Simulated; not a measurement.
# Cs: single points about a listed cell

A set of self-consistent runs on Cs under distortions along a subgroup's directions, distortions that keep the symmetry, to map its energy surface near the listed cell.

Method: DFT PBE, scalar-relativistic, plane waves, PAW.

## Step 1: Starting point

Symmetry: I4/mmm, No. 139, tetragonal system. The conventional cell has a = 5.500 Å, b = 5.500 Å, c = 8.194 Å, α = 90.00°, β = 90.00°, γ = 90.00°.

Structure file:

```xyz
1
Lattice="-2.7501 2.7501 4.0972 2.7501 -2.7501 4.0972 2.7501 2.7501 -4.0972" Properties=species:S:1:pos:R:3 pbc="T T T"
Cs    0.0000    0.0000    0.0000
```

The structure comes from the Materials Project (structure only).

## Step 2: A distortion that keeps the symmetry

What differs from the listed cell: strain xx, yy, zz, yz, xz, xy = +0.9, +0.9, +3.9, +0.0, +0.0, +0.0 %.

Input file input.yaml:

```yaml
crystal:
  lattice:
    - [-2.7746061331, 2.7746061331, 4.2567035211]
    - [2.7746061331, -2.7746061331, 4.2567035211]
    - [2.7746061331, 2.7746061331, -4.2567035211]
  atoms:
    - { symbol: Cs, position: [0.0, 0.0, 0.0] }
basis:
  ecutwfc: 420
kpoints:
  mp_grid: { grid: [12, 12, 12] }
hamiltonian:
  xc: pbe
scf:
  occupations: { method: gaussian, width: 0.1 }
output:
  forces: true
  stress: true
  eigenvalues: true
  populations: true
```

The run is started by

```console
dft run input.yaml --threads 1 --pin off --max-ram 1331MiB --backend cpu --events-out ev --progress --plain --runs-dir out
```

Log (excerpt; [...] marks lines left out):

```text
Warning: RAYON_NUM_THREADS=1 ignored (pool sized by the plan → 1); use --threads N
[...]
Pseudopotentials: kind: paw
Pseudopotential: Cs, paw, valence charge 9, recommended cutoff 420 eV (normal), Cs.paw
Functional definition: PBE
[...]
Crystal: 1 atoms, lattice volume = 131.080 Å³
Basis set: ecut = 420 eV, 2591 PW (Γ), exchange–correlation on 80×80×80 points (8 copies of the dense FFT grid, shifted against one another)
Bands: 9, of which v1, the nominal top of the filled ones, is band 5 counted from 1 (4 counted from 0)
Symmetry: 16 space group operations
Space group: I4/mmm (ITA 139), of the structure as read, at distance tolerance 5.1e-5 Å
k-points: 163 of 1728
[...]
SCF iter   1: F=—  HF=-5670.758121 eV  |F-HF|=—  |Δ(HF+E_count)|=         —  Δρ=3.41e-4  dr2=2.68e-4  ethr=1.77e-3  ⟨swp⟩=6.0  Hψ=12146  notcnv=0
[...]
SCF iter   6: F=-5670.758553 eV  HF=-5670.758553 eV  |F-HF|=1.31e-8  |Δ(HF+E_count)|=   1.58e-7  Δρ=1.88e-6  dr2=1.37e-8  ethr=1.10e-9  ⟨swp⟩=3.7  Hψ=6089  notcnv=0
the search or the solves at the SCF's close seem to have found levels that the self-consistency loop had missed (the run counts 2). By its estimate they hold under 1e-12 electrons; where the run keeps them, the occupations were computed again with them
[...]
SCF converged after 6 iterations
Free energy (F): -5670.758553 eV
[...]
E sigma→0 (E₀):  -5670.755314 eV
Entropy (-TS):   -0.006477 eV (-6.477 meV/atom)
Fermi energy:    1.700100 eV
[...]
--- Forces (eV/Å), atoms counted from 1 ---
  atom   1  Cs    -0.00000000     0.00000000     0.00000000
[...]
--- Stress (GPa, compression-positive) ---
       -0.159441       0.000000       0.000000
        0.000000      -0.159441       0.000000
        0.000000       0.000000      -0.212608
  P = ⅓ Tr σ = -0.1772 GPa (-1.772 kbar)
--- Band table (eV; the first three rows and the last of 163) ---
  k-point 0: bands = ["-22.2257", "-8.9881", "-8.9862", "-8.9862", "0.1589", "3.9261", "4.1729", "4.1729", "4.7715"]
[...]
--- Löwdin populations: 1 site ---
  site symbol       q [e]
     0     Cs      8.9652
  spilling = 0.003869 (of n_electrons = 9.000000)
```

Wall time 9.8 s (1 thread of an x86-64 CPU, shared host); peak memory 0.58 GiB.

By site:

```
atom  Löwdin electrons
 Cs1              8.97
```

## Step 3: Strain and moves within a subgroup

Against the listed cell: strain xx, yy, zz, yz, xz, xy = -3.0, -4.2, -2.5, +0.0, +0.0, +0.1 %.

Input file input.yaml:

```yaml
crystal:
  lattice:
    - [-2.6668306758, 2.6313547024, 3.9933739719]
    - [2.6668306758, -2.6313547024, 3.9933739719]
    - [2.670845786, 2.6353698126, -3.9933739719]
  atoms:
    - { symbol: Cs, position: [0.0, 0.0, 0.0] }
basis:
  ecutwfc: 420
kpoints:
  mp_grid: { grid: [10, 10, 10] }
hamiltonian:
  xc: pbe
scf:
  occupations: { method: gaussian, width: 0.1 }
output:
  forces: true
  stress: true
  eigenvalues: true
```

The run is started by

```console
dft run input.yaml --threads 1 --pin off --max-ram 1331MiB --backend cpu --events-out ev --progress --plain --runs-dir out
```

Log (excerpt; [...] marks lines left out):

```text
Warning: RAYON_NUM_THREADS=1 ignored (pool sized by the plan → 1); use --threads N
[...]
Pseudopotentials: kind: paw
Pseudopotential: Cs, paw, valence charge 9, recommended cutoff 420 eV (normal), Cs.paw
Functional definition: PBE
[...]
Crystal: 1 atoms, lattice volume = 112.262 Å³
Basis set: ecut = 420 eV, 2193 PW (Γ), exchange–correlation on 80×80×80 points (8 copies of the dense FFT grid, shifted against one another)
Bands: 9, of which v1, the nominal top of the filled ones, is band 5 counted from 1 (4 counted from 0)
Symmetry: 4 space group operations
Space group: C2/m (ITA 12), of the structure as read, at distance tolerance 4.8e-5 Å
k-points: 282 of 1000
[...]
SCF iter   1: F=—  HF=-5670.764382 eV  |F-HF|=—  |Δ(HF+E_count)|=         —  Δρ=2.74e-4  dr2=1.07e-4  ethr=1.77e-3  ⟨swp⟩=6.0  Hψ=21012  notcnv=0
[...]
SCF iter   6: F=-5670.764734 eV  HF=-5670.764734 eV  |F-HF|=2.01e-9  |Δ(HF+E_count)|=   5.09e-8  Δρ=1.40e-6  dr2=5.49e-9  ethr=3.71e-10  ⟨swp⟩=2.8  Hψ=9797  notcnv=0
[...]
SCF converged after 6 iterations
Free energy (F): -5670.764734 eV
[...]
E sigma→0 (E₀):  -5670.761098 eV
Entropy (-TS):   -0.007272 eV (-7.272 meV/atom)
Fermi energy:    2.320185 eV
[...]
--- Forces (eV/Å), atoms counted from 1 ---
  atom   1  Cs     0.00000000     0.00000000     0.00000000
[...]
--- Stress (GPa, compression-positive) ---
        0.092709      -0.000080       0.000000
       -0.000080       0.129654       0.000000
        0.000000       0.000000       0.076433
  P = ⅓ Tr σ = 0.0996 GPa (0.996 kbar)
--- Band table (eV; the first three rows and the last of 282) ---
  k-point 0: bands = ["-21.5035", "-8.2482", "-8.2469", "-8.2435", "0.6301", "4.6597", "4.8327", "4.9169", "5.6706"]
[...]
```

Run time: 11 s. Hardware: 1 thread of an x86-64 CPU, shared host; peak memory 0.68 GiB.

## Step 4: Strain and moves within the space group

What differs from the listed cell: strain xx, yy, zz, yz, xz, xy = -0.4, -0.4, -1.9, +0.0, +0.0, +0.0 %.

Input file input.yaml:

```yaml
crystal:
  lattice:
    - [-2.7387176484, 2.7387176484, 4.0188587983]
    - [2.7387176484, -2.7387176484, 4.0188587983]
    - [2.7387176484, 2.7387176484, -4.0188587983]
  atoms:
    - { symbol: Cs, position: [0.0, 0.0, 0.0] }
basis:
  ecutwfc: 420
kpoints:
  mp_grid: { grid: [12, 12, 12] }
hamiltonian:
  xc: pbe
scf:
  occupations: { method: gaussian, width: 0.1 }
output:
  forces: true
  stress: true
  eigenvalues: true
  populations: true
```

The run is started by

```console
dft run input.yaml --threads 1 --pin off --max-ram 1331MiB --backend cpu --events-out ev --progress --plain --runs-dir out
```

Log (excerpt; [...] marks lines left out):

```text
Warning: RAYON_NUM_THREADS=1 ignored (pool sized by the plan → 1); use --threads N
[...]
Pseudopotentials: kind: paw
Pseudopotential: Cs, paw, valence charge 9, recommended cutoff 420 eV (normal), Cs.paw
Functional definition: PBE
[...]
Crystal: 1 atoms, lattice volume = 120.575 Å³
Basis set: ecut = 420 eV, 2357 PW (Γ), exchange–correlation on 80×80×80 points (8 copies of the dense FFT grid, shifted against one another)
Bands: 9, of which v1, the nominal top of the filled ones, is band 5 counted from 1 (4 counted from 0)
Symmetry: 16 space group operations
Space group: I4/mmm (ITA 139), of the structure as read, at distance tolerance 4.9e-5 Å
k-points: 163 of 1728
[...]
SCF iter   1: F=—  HF=-5670.766779 eV  |F-HF|=—  |Δ(HF+E_count)|=         —  Δρ=2.81e-4  dr2=1.30e-4  ethr=1.77e-3  ⟨swp⟩=6.0  Hψ=12126  notcnv=0
[...]
SCF iter   6: F=-5670.767108 eV  HF=-5670.767108 eV  |F-HF|=3.87e-9  |Δ(HF+E_count)|=   4.64e-8  Δρ=1.24e-6  dr2=5.37e-9  ethr=4.81e-10  ⟨swp⟩=3.5  Hψ=5641  notcnv=0
[...]
SCF converged after 6 iterations
Free energy (F): -5670.767108 eV
[...]
E sigma→0 (E₀):  -5670.763821 eV
Entropy (-TS):   -0.006573 eV (-6.573 meV/atom)
Fermi energy:    2.022679 eV
[...]
--- Forces (eV/Å), atoms counted from 1 ---
  atom   1  Cs    -0.00000000     0.00000000     0.00000000
[...]
--- Stress (GPa, compression-positive) ---
       -0.042138       0.000000       0.000000
        0.000000      -0.042138       0.000000
        0.000000       0.000000      -0.062715
  P = ⅓ Tr σ = -0.0490 GPa (-0.490 kbar)
--- Band table (eV; the first three rows and the last of 163) ---
  k-point 0: bands = ["-21.8451", "-8.5989", "-8.5978", "-8.5978", "0.4006", "4.3769", "4.4935", "4.4935", "5.3705"]
[...]
--- Löwdin populations: 1 site ---
  site symbol       q [e]
     0     Cs      8.9690
  spilling = 0.003449 (of n_electrons = 9.000000)
```

It took 8.7 s on 1 thread of an x86-64 CPU, shared host; peak memory 0.58 GiB.

Per atom:

```
atom  Löwdin electrons
 Cs1              8.97
```

## Step 5: All points side by side

```
step                                     case  energy (meV/atom)  pressure (GPa)  largest force (eV/Å)  gap on the mesh (eV)
   2     a distortion that keeps the symmetry               +0.0            -0.2                  0.00                  0.00
   3       strain and moves within a subgroup              -5.8*             0.1                  0.00                  0.00
   4  strain and moves within the space group               -8.5             0.0                  0.00                  0.00
```

Energies are counted from step 2, with the smearing taken to zero; a star marks another k mesh, which blurs the difference by a few meV. A gap of 0.00 means a metal on the mesh.

In words: The distorted cells of the listed formula and level are metallic on the mesh. These runs have no spin-orbit coupling; with Cs it would split and shift bands.
